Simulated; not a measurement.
# GaBGeH (doublet): correlated methods under varied settings at a displaced geometry (v2)

What do other methods and options give for GaBGeH (doublet) at this geometry, and how long do they take?

Program: an electronic-structure code, Gaussian basis. Level of theory: the settings change from run to run. These are calculated values, not measurements.

28 further runs of the same task are left out: 4 for a known fault of the program, 8 that didn't finish, 16 set aside as unsound or not needed. Runs told in other sessions of the task aren't counted.

## (1) The system

The geometry is a PBE0/def2-TZVP stationary point (not a proven minimum) with its atoms shifted at random (size 0.100 Å). No spin-orbit coupling is included. The filled d shell of Ge, Ga may be among the frozen orbitals whatever the setting's name suggests.

4 atoms, charge 0, spin multiplicity 2.

Atoms are counted from 1 here; the program's logs count them from 0.

Bond lengths: B1–Ge2 1.915 Å, B1–Ga3 1.972 Å, Ge2–Ga3 2.543 Å, Ga3–H4 1.518 Å. Angles: Ge2–B1–Ga3 81.7°, B1–Ge2–Ga3 50.1°, B1–Ga3–Ge2 48.2°, B1–Ga3–H4 157.6°, Ge2–Ga3–H4 153.7°.

## (2) HF (ROHF)/cc-pVDZ

in.yaml reads:

```yaml
crystal:
  periodic: [false, false, false]
  atoms:
    - {symbol: B, position_ang: [0.117621, -1.363033, 0.089837]}
    - {symbol: Ge, position_ang: [-0.047254, 0.146730, 1.255789]}
    - {symbol: Ga, position_ang: [0.029367, 0.048819, -1.283702]}
    - {symbol: H, position_ang: [0.112475, 0.668129, -2.667008]}
basis:
  gaussian: {orbitals: cc-pVDZ}
magnetization: {spin_polarized: false, initial_magnetization: 1}
hamiltonian: {xc: hf}
output: {orbitals: {seedname: orbitals}}
```

Launch:

```
> dft run in.yaml --threads 1 --pin off --events-out ev --progress --plain --max-ram 2393MiB
```

The program printed:

```text
Functional definition: HF
  name "HF"
  cite "Fock, Z. Phys. 61, 126 (1930) doi:10.1007/BF01340294"
  parent pbe
  exchange = exact_x
  correlation = 0
828 factors; integrals over basis functions are off by at most 6.9e-4 eV
mean field evaluation 1: about -109489.2523 eV, gradient 1.2e1 eV
mean field evaluation 2: about -109489.2582 eV, gradient 1.2e1 eV
mean field evaluation 4: about -109490.0740 eV, gradient 3.3e0 eV
mean field evaluation 8: about -109490.1604 eV, gradient 2.6e-1 eV
mean field evaluation 16: about -109490.1699 eV, gradient 7.0e-6 eV
mean field evaluation 32: about -109489.9013 eV, gradient 1.7e0 eV
mean field evaluation 64: about -109488.1504 eV, gradient 8.2e0 eV
mean field evaluation 96: about -109490.0208 eV, gradient 9.2e-1 eV
mean field evaluation 128: about -109490.1699 eV, gradient 5.6e-5 eV
mean field -109490.16986914 eV, -4023.6895275883 hartree, gradient 7.0e-6 eV, S^2 0.750000; 3 other end points of the search recorded, 0 dependent functions left out
reference -109490.16986914 eV, -4023.6895275883 hartree; 35, 34 occupied and 38, 39 virtual orbitals, 828 factors
Total energy: -109490.16986914 eV, -4023.6895275883 hartree
```

Wall time 11 s (1 thread of Arm Neoverse N1, shared host).

## (3) BCCD on ROHF/cc-pVDZ

Edit in.yaml of step 2 so:

```diff
@@ -10,3 +10,4 @@
 magnetization: {spin_polarized: false, initial_magnetization: 1}
-hamiltonian: {xc: hf}
-output: {orbitals: {seedname: orbitals}}
+hamiltonian: {pseudopotentials: {relativity: none}}
+correlation: {method: bccd, electrons: outside_noble_gas}
+scf: {lower_state_search: off}
```

Same command.

The program printed, cut to the lines that bear on the results:

```text
Functional definition: HF
  name "HF"
  cite "Fock, Z. Phys. 61, 126 (1930) doi:10.1007/BF01340294"
  parent pbe
[...]
828 factors; integrals over basis functions are off by at most 6.9e-4 eV
[...]
mean field -109490.16986914 eV, -4023.6895275883 hartree, gradient 3.7e-6 eV, S^2 0.750000; 0 other end points of the search recorded, 0 dependent functions left out
29 core orbitals not correlated: weight in the atoms' cores, before any rotation towards them, 0.996 or more for the frozen orbitals, at most 0.003 for the correlated occupied ones
reference -109490.16986914 eV, -4023.6895275883 hartree; 6, 5 occupied and 38, 39 virtual orbitals, 828 factors
second order -6.04635550 eV of doubles, -0.08878041 eV of singles
cycle   1  -6.37776803 eV  change   -2.4e-1 eV  update   1.1e-1
[...]
cycle  19  -6.73275596 eV  change   -1.0e-5 eV  update   1.3e-5
Total energy: -109496.90262510 eV, -4023.9369518060 hartree
Checks for a lower state left out: stability, starts, cluster_reference, orbital_swaps, neighbouring_geometries, increment
```

Run time: 7.5 s. Hardware: 1 thread of Arm Neoverse N1, shared host.

From the report: correlation -6.7328 eV; largest double amplitude 0.08.

## (4) MP2 on ROHF/6-31G

Edit in.yaml of step 3 so:

```diff
@@ -8,6 +8,4 @@
 basis:
-  gaussian: {orbitals: cc-pVDZ}
+  gaussian: {orbitals: 6-31G}
 magnetization: {spin_polarized: false, initial_magnetization: 1}
-hamiltonian: {pseudopotentials: {relativity: none}}
-correlation: {method: bccd, electrons: outside_noble_gas}
-scf: {lower_state_search: off}
+correlation: {method: mp2, electrons: outside_noble_gas}
```

Launched as before.

The program printed, cut to the lines that bear on the results:

```text
Functional definition: HF
  name "HF"
  cite "Fock, Z. Phys. 61, 126 (1930) doi:10.1007/BF01340294"
  parent pbe
[...]
658 factors; integrals over basis functions are off by at most 6.2e-4 eV
[...]
mean field -109473.23831248 eV, -4023.0673043577 hartree, gradient 2.0e-6 eV, S^2 0.750000; 6 other end points of the search recorded, 0 dependent functions left out
[...]
29 core orbitals not correlated: weight in the atoms' cores, before any rotation towards them, 0.991 or more for the frozen orbitals, at most 0.006 for the correlated occupied ones
reference -109473.23831248 eV, -4023.0673043577 hartree; 6, 5 occupied and 34, 35 virtual orbitals, 658 factors
second order -4.33977922 eV of doubles, -0.08157325 eV of singles
Total energy: -109477.65966495 eV, -4023.2297860639 hartree
```

Run time: 17 s. Hardware: 1 thread of Arm Neoverse N1, shared host.

## (5) MP2 on ROHF/6-31G

Edit in.yaml of step 4 so:

```diff
@@ -10,2 +10,4 @@
 magnetization: {spin_polarized: false, initial_magnetization: 1}
-correlation: {method: mp2, electrons: outside_noble_gas}
+correlation: {method: mp2, electrons: valence}
+accuracy: high
+output: {forces: true}
```

Launched as before.

The program printed, cut to the lines that bear on the results:

```text
Functional definition: HF
  name "HF"
  cite "Fock, Z. Phys. 61, 126 (1930) doi:10.1007/BF01340294"
  parent pbe
[...]
1226 factors; integrals over basis functions are off by at most 6.7e-9 eV
[...]
mean field -109473.23893003 eV, -4023.0673270521 hartree, gradient 1.1e-8 eV, S^2 0.750000; 6 other end points of the search recorded, 0 dependent functions left out
[...]
19 core orbitals not correlated: weight in the atoms' cores, before any rotation towards them, 1.000 or more for the frozen orbitals, at most 0.000 for the correlated occupied ones
reference -109473.23893003 eV, -4023.0673270521 hartree; 16, 15 occupied and 34, 35 virtual orbitals, 1226 factors
second order -13.38601649 eV of doubles, -0.08226593 eV of singles
[...]
Total energy: -109486.70721244 eV, -4023.5622773017 hartree
Atom 0 at     0.117621    -1.363033     0.089837 Å, force     0.024601    -0.473585    -0.501099 eV/Å
Atom 1 at    -0.047254     0.146730     1.255789 Å, force    -0.079898     0.573438     0.463815 eV/Å
Atom 2 at     0.029367     0.048819    -1.283702 Å, force     0.090803    -0.354800     0.521384 eV/Å
Atom 3 at     0.112475     0.668129    -2.667008 Å, force    -0.035506     0.254947    -0.484099 eV/Å
Dipole moment:    -0.027644     0.270240    -0.154678 e Å
```

Run time: 35 s. Hardware: 1 thread of Arm Neoverse N1, shared host; peak memory 0.26 GiB.

## (6) The runs in one table

```
               level         correlated  functions   energy (eV)   time
   HF (ROHF)/cc-pVDZ                            73  -109490.1699   11 s
BCCD on ROHF/cc-pVDZ  outside noble gas         73  -109496.9026  7.5 s
   MP2 on ROHF/6-31G  outside noble gas         69  -109477.6597   17 s
   MP2 on ROHF/6-31G            valence         69  -109486.7072   35 s
```

## (7) What came out

| quantity | value |
| --- | --- |
| runs | 4 |
| quickest | BCCD on ROHF/cc-pVDZ, 7.5 s |
| slowest | MP2 on ROHF/6-31G, 35 s |

**Reading.** Total energies in different bases, with other cores or another treatment of relativity can't be set against each other. «valence» and «outside noble gas» are the program's key words; the logs give how many orbitals each freezes, and for Ga to Kr the 3d shell needn't follow the word's plain sense. MP2 on ROHF/6-31G took 5 times as long as BCCD on ROHF/cc-pVDZ; the jobs differ in more than the method.
